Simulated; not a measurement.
# WSe2: rattled cells, part 2 of 2

This session takes WSe2 and sets out to see what random moves of the atoms cost.

DFT PBE+D3(BJ), scalar-relativistic, plane waves, PAW. Earlier steps stand in the parts before.

**11. Point rms move = 0.200 Å**

Input file input.yaml:

```yaml
crystal:
  lattice:
    - [3.4455073078, 0.0120388679, -0.0097757522]
    - [-1.7123276884, 2.8628099365, 0.0143617511]
    - [-0.0385384699, 0.0431262109, 12.79636368]
  atoms:
    - { symbol: W, position: [0.2880878604, 0.6734734245, 0.2682686701] }
    - { symbol: W, position: [0.6535677498, 0.3406326653, 0.7482109326] }
    - { symbol: Se, position: [0.3821296866, 0.6937492216, 0.6139156982] }
    - { symbol: Se, position: [0.6802826442, 0.3017078619, 0.1341136101] }
    - { symbol: Se, position: [0.3346083224, 0.6768843473, 0.8579306853] }
    - { symbol: Se, position: [0.6613237366, 0.3135524794, 0.3775604037] }
basis:
  ecutwfc: 420
kpoints:
  mp_grid: { grid: [12, 12, 2] }
hamiltonian:
  xc: pbe
  dispersion: d3bj
scf:
  occupations: { method: gaussian, width: 0.05 }
output:
  forces: true
  stress: true
  eigenvalues: true
```

Launch:

```console
> dft run input.yaml --threads 2 --pin off --max-ram 5120MiB --backend cpu --events-out ev --progress --plain --runs-dir out
```

Standard output, cut to the lines that bear on the results:

```text
[...]
SCF converged after 8 iterations
Free energy (F): -42649.967883 eV
[...]
E sigma→0 (E₀):  -42649.967838 eV
Entropy (-TS):   -0.000091 eV (-0.015 meV/atom)
Fermi energy:    12.828266 eV
[...]
--- Forces (eV/Å), atoms counted from 1 ---
  atom   1  W      3.95723921    -2.11655120    -4.77150960
  atom   2  W      1.84144938     1.04646541    -4.57596435
  atom   3  Se    -1.22033132    -0.28824908     0.12156777
  atom   4  Se    -1.67513139     0.80724593    -0.43424677
  atom   5  Se    -0.63338049    -0.79272040     4.62279666
  atom   6  Se    -2.26984095     1.34380272     5.03734584
[...]
--- Stress (GPa, compression-positive) ---
       -1.000494       1.679478       1.058484
        1.679478       7.702999      -0.327852
        1.058485      -0.327852      16.552691
  P = ⅓ Tr σ = 7.7517 GPa (77.517 kbar)
--- Band table (eV; the first three rows and the last of 148) ---
[...]
```

Run time: 84 s. Hardware: 2 threads of Intel Xeon at 2.50GHz (Skylake/Cascade Lake), shared host; peak memory 0.93 GiB.

**12. Changed: ecutwfc 350 eV**

Edit input.yaml of step 11 so:

```diff
@@ -13,3 +13,3 @@
 basis:
-  ecutwfc: 420
+  ecutwfc: "350 eV"
 kpoints:
@@ -23,3 +23,3 @@
   forces: true
+  eigenvalues: true
   stress: true
-  eigenvalues: true
```

Launch:

```console
> dft run input.yaml --threads 2 --pin off --max-ram 5120MiB --backend cpu --events-out ev --progress --plain --runs-dir out
```

Standard output, cut to the lines that bear on the results:

```text
Warning: basis.ecutwfc = 350 eV is below the records' recommended 420 eV, and the density's cutoff is lower with it unless basis.ecutrho_ratio is high enough to keep the records' density cutoff: compare with a run at a higher cutoff
Warning: RAYON_NUM_THREADS=2 ignored (pool sized by the plan → 2); use --threads N
[...]
[... 4 set-up lines as earlier in the session ...]
[...]
Crystal: 6 atoms, lattice volume = 126.482 Å³
Basis set: ecut = 350 eV, 1863 PW (Γ), exchange–correlation on 48×48×160 points (8 copies of the dense FFT grid, shifted against one another)
Bands: 56, of which v1, the nominal top of the filled ones, is band 46 counted from 1 (45 counted from 0)
[... 2 set-up lines as earlier in the session ...]
k-points: 148 of 288 (time reversal used)
[...]
SCF iter   1: F=—  HF=-42649.949272 eV  |F-HF|=—  |Δ(HF+E_count)|=         —  Δρ=4.87e-3  dr2=1.97e-2  ethr=1.77e-3  ⟨swp⟩=6.1  Hψ=29373  notcnv=0  defer=36
[...]
SCF iter   8: F=-42649.956338 eV  HF=-42649.956338 eV  |F-HF|=8.95e-10  |Δ(HF+E_count)|=   7.44e-9  Δρ=4.39e-6  dr2=4.91e-8  ethr=1.09e-10  ⟨swp⟩=8.3  Hψ=33930  notcnv=0
[...]
SCF converged after 8 iterations
Free energy (F): -42649.956338 eV
[...]
E sigma→0 (E₀):  -42649.956292 eV
Entropy (-TS):   -0.000092 eV (-0.015 meV/atom)
Fermi energy:    12.828362 eV
[...]
--- Forces (eV/Å), atoms counted from 1 ---
  atom   1  W      3.95870441    -2.11765402    -4.77421689
  atom   2  W      1.84209538     1.04733687    -4.57751259
  atom   3  Se    -1.22071485    -0.28840543     0.11916475
  atom   4  Se    -1.67556017     0.80754628    -0.43670798
  atom   5  Se    -0.63364967    -0.79344342     4.62688940
  atom   6  Se    -2.27086868     1.34461612     5.04237629
[...]
--- Stress (GPa, compression-positive) ---
       -0.977002       1.681872       1.057996
        1.681872       7.731766      -0.327937
        1.057997      -0.327937      16.580055
  P = ⅓ Tr σ = 7.7783 GPa (77.783 kbar)
--- Band table (eV; the first three rows and the last of 148) ---
[...]
```

Run time: 68 s. Hardware: 2 threads of Intel Xeon at 2.50GHz (Skylake/Cascade Lake), shared host; peak memory 0.79 GiB.

```
    run     ending  energy change  pressure (GPa)  gap (eV)  force (eV/Å)  cycles  time
step 11  converged              0             7.8      0.13          6.55       8  84 s
variant  converged  +1.9 meV/atom             7.8      0.13          6.55       8  68 s
```

Changing the cutoff moves the energy by +1.9 meV/atom. The lower cutoff gives the higher energy: the smaller basis describes the state less well. The log warns that the cutoff is under what these potentials recommend, so the shift is basis error.

**13. At rms move = 0.157 Å**

Input file input.yaml:

```yaml
crystal:
  lattice:
    - [3.1476148064, -0.1135503824, -0.0295720787]
    - [-1.672144919, 2.8104651357, -0.0252719241]
    - [-0.1165805597, -0.1823486353, 13.4273235803]
  atoms:
    - { symbol: W, position: [0.2793663657, 0.639481012, 0.2387876343] }
    - { symbol: W, position: [0.7149785127, 0.38861011, 0.7527409737] }
    - { symbol: Se, position: [0.3483584383, 0.68549636, 0.6262377773] }
    - { symbol: Se, position: [0.6855629265, 0.2749409701, 0.1209176198] }
    - { symbol: Se, position: [0.3065870493, 0.6730802538, 0.8818823757] }
    - { symbol: Se, position: [0.6651467075, 0.3383912941, 0.3794336191] }
basis:
  ecutwfc: 420
kpoints:
  mp_grid: { grid: [12, 12, 2] }
hamiltonian:
  xc: pbe
  dispersion: d3bj
scf:
  occupations: { method: gaussian, width: 0.05 }
output:
  forces: true
  stress: true
  eigenvalues: true
```

Launch:

```console
> dft run input.yaml --threads 2 --pin off --max-ram 5120MiB --backend cpu --events-out ev --progress --plain --runs-dir out
```

Standard output, cut to the lines that bear on the results:

```text
Warning: RAYON_NUM_THREADS=2 ignored (pool sized by the plan → 2); use --threads N
[...]
[... 4 set-up lines as earlier in the session ...]
[...]
Crystal: 6 atoms, lattice volume = 116.199 Å³
Basis set: ecut = 420 eV, 2281 PW (Γ), exchange–correlation on 48×48×180 points (8 copies of the dense FFT grid, shifted against one another)
Bands: 56, of which v1, the nominal top of the filled ones, is band 46 counted from 1 (45 counted from 0)
[... 2 set-up lines as earlier in the session ...]
k-points: 148 of 288 (time reversal used)
[...]
SCF iter   1: F=—  HF=-42649.924921 eV  |F-HF|=—  |Δ(HF+E_count)|=         —  Δρ=5.86e-3  dr2=2.71e-2  ethr=1.77e-3  ⟨swp⟩=6.4  Hψ=29773  notcnv=0  defer=13
[...]
SCF iter   9: F=-42649.931362 eV  HF=-42649.931362 eV  |F-HF|=1.34e-8  |Δ(HF+E_count)|=   3.69e-8  Δρ=3.20e-6  dr2=1.59e-8  ethr=1.09e-10  ⟨swp⟩=9.2  Hψ=32491  notcnv=0
[...]
SCF converged after 9 iterations
Free energy (F): -42649.931362 eV
[...]
E sigma→0 (E₀):  -42649.931362 eV
Fermi energy:    14.103120 eV
[...]
--- Forces (eV/Å), atoms counted from 1 ---
  atom   1  W      5.01085626     0.89040584     6.47231332
  atom   2  W     -2.93242090    -2.42696386    -0.57356127
  atom   3  Se     0.47600155     0.61723609    -0.76567994
  atom   4  Se    -4.28714299    -0.71826789    -4.86138148
  atom   5  Se     2.46080003     1.74784026     1.27661102
  atom   6  Se    -0.72809924    -0.11025357    -1.54829757
[...]
--- Stress (GPa, compression-positive) ---
       15.628413      12.798833      11.838305
       12.798833      11.840981       4.278717
       11.838305       4.278717       9.434155
  P = ⅓ Tr σ = 12.3012 GPa (123.012 kbar)
--- Band table (eV; the first three rows and the last of 148) ---
[...]
```

Run time: 88 s. Hardware: 2 threads of Intel Xeon at 2.50GHz (Skylake/Cascade Lake), shared host; peak memory 0.89 GiB.

**14. rms move = 0.243 Å**

Input file input.yaml:

```yaml
crystal:
  lattice:
    - [3.2177853314, 0.0317011733, 5.20394e-05]
    - [-1.5814386443, 2.853016584, -0.0427390155]
    - [0.0002051522, -0.1944346596, 13.1915334346]
  atoms:
    - { symbol: W, position: [0.3573449834, 0.6967952183, 0.2647153317] }
    - { symbol: W, position: [0.6786070421, 0.3620483469, 0.7685177427] }
    - { symbol: Se, position: [0.3442368514, 0.6685664449, 0.617933529] }
    - { symbol: Se, position: [0.6618701667, 0.3401210842, 0.1094112707] }
    - { symbol: Se, position: [0.2540497415, 0.6602634085, 0.8579013943] }
    - { symbol: Se, position: [0.7038912149, 0.2722054972, 0.3815207316] }
basis:
  ecutwfc: 420
kpoints:
  mp_grid: { grid: [12, 12, 2] }
hamiltonian:
  xc: pbe
  dispersion: d3bj
scf:
  occupations: { method: gaussian, width: 0.05 }
output:
  forces: true
  stress: true
  eigenvalues: true
  write_density: true
  write_potential: true
  elf: true
  volumetric_format: npy
```

Launch:

```console
> dft run input.yaml --threads 2 --pin off --max-ram 5120MiB --backend cpu --events-out ev --progress --plain --runs-dir out
```

Standard output, cut to the lines that bear on the results:

```text
[...]
SCF converged after 9 iterations
Free energy (F): -42646.230964 eV
[...]
E sigma→0 (E₀):  -42646.230073 eV
Entropy (-TS):   -0.001783 eV (-0.297 meV/atom)
Fermi energy:    13.431142 eV
[...]
--- Forces (eV/Å), atoms counted from 1 ---
  atom   1  W      0.89192118    -3.92882490    -6.69324550
  atom   2  W     -8.28710762    -6.16001246   -14.32427537
  atom   3  Se    -0.10351383     0.13154058     1.66827457
  atom   4  Se     0.07056913     0.10108460     2.99392289
  atom   5  Se     8.41991697     6.03597509    12.77348133
  atom   6  Se    -0.99178672     3.82023312     3.58192053
[...]
--- Stress (GPa, compression-positive) ---
       22.134690      10.219992      11.108328
       10.219992      13.716459      16.382952
       11.108328      16.382952      12.145686
  P = ⅓ Tr σ = 15.9989 GPa (159.989 kbar)
--- Band table (eV; the first three rows and the last of 148) ---
[...]
```

Wall time 1.8 min (2 threads of Intel Xeon at 2.50GHz (Skylake/Cascade Lake), shared host); peak memory 0.91 GiB.

Density in a lattice plane of the grid's cell (edges 3.22 and 13.19 Å, at 0.660 of the third edge), which holds W and Se.

Ten even steps from '0' (0.03 e/Å³) to '9' (24.31 e/Å³):
```
000000
011000
088000
000000
000000
000000
003000
019100
000000
000000
000000
000000
000000
001100
011100
000000
000000
000000
000000
000000
```
Columns run along the first of these edges and rows up along the second, over one cell in 6 and 20 even steps from the bottom left corner. Atoms in the plane (fractional): W at (0.36, 0.26), Se at (0.34, 0.62), Se at (0.25, 0.86).

ELF in the same plane.

Ten even steps from '0' (0.03) to '9' (0.86):
```
499600
888933
832843
587623
122224
366631
784872
783771
599950
012100
400025
631246
632246
267724
282723
325334
731477
830488
610178
000001
```
Columns run along the first of these edges and rows up along the second, over one cell in 6 and 20 even steps from the bottom left corner. Atoms in the plane (fractional): W at (0.36, 0.26), Se at (0.34, 0.62), Se at (0.25, 0.86).

Both are smooth fields of the valence electrons: close to the nuclei they are not physical.

Outside the cores ELF peaks at 0.89 beside Se, off the lines to its neighbours, 1.0 Å from Se; 0.79 on the Se–W line, 0.9 Å from Se; 0.79 in the shell around Se, 0.8 Å from Se.

**15. The scan collected**

All points in order; energies are free energies above the reference cell:

```
rms move (Å)  ΔE (meV/atom)  largest force (eV/Å)  shortest distance (Å)  pressure (GPa)  gap on the mesh (eV)
       0.000            0.0                  0.17                   2.53            -0.1                  0.97
       0.034           10.1                  1.38                   2.48            -0.2                  0.93
       0.122           86.5                  3.29                   2.38            -0.7                  0.80
       0.157          344.9                  8.23                   2.20            12.3                  0.63
       0.200          338.8                  6.55                   2.32             7.8                  0.13
       0.217          412.5                  9.46                   2.17             0.6                  0.16
       0.243          961.6                 17.66                   2.00            16.0                  0.00
       0.355          902.8                  9.65                   2.10            13.4                  0.00
       0.406          970.8                 13.71                   2.12            28.7                  0.00
```

Where the gap reads zero, the mesh chosen for the insulator is on the coarse side.

**16. Summary of results**

This closing draws on all 2 parts.

| quantity | value |
| --- | --- |
| costliest cell | 970.8 meV/atom at an rms move of 0.406 Å |
| step 3, run with starting moments (against step 2) | refused |
| step 12, run with ecutwfc 350 eV (against step 11) | +1.9 meV/atom |

In words: The cost runs from 10.1 to 970.8 meV/atom. Energy over the square of the rms move lies between 5.8 and 16.3 eV/Å² per atom; a harmonic solid under isotropic random moves would keep it roughly constant, while strain and close contacts change it. The gap on the mesh, 0.97 eV at the start, reads zero at rms move = 0.243. Spin-orbit coupling is left out, which matters for the bands of W. Where forces pass 15 eV/Å atoms stand far too close, the PAW spheres overlap strongly and those numbers are rough.
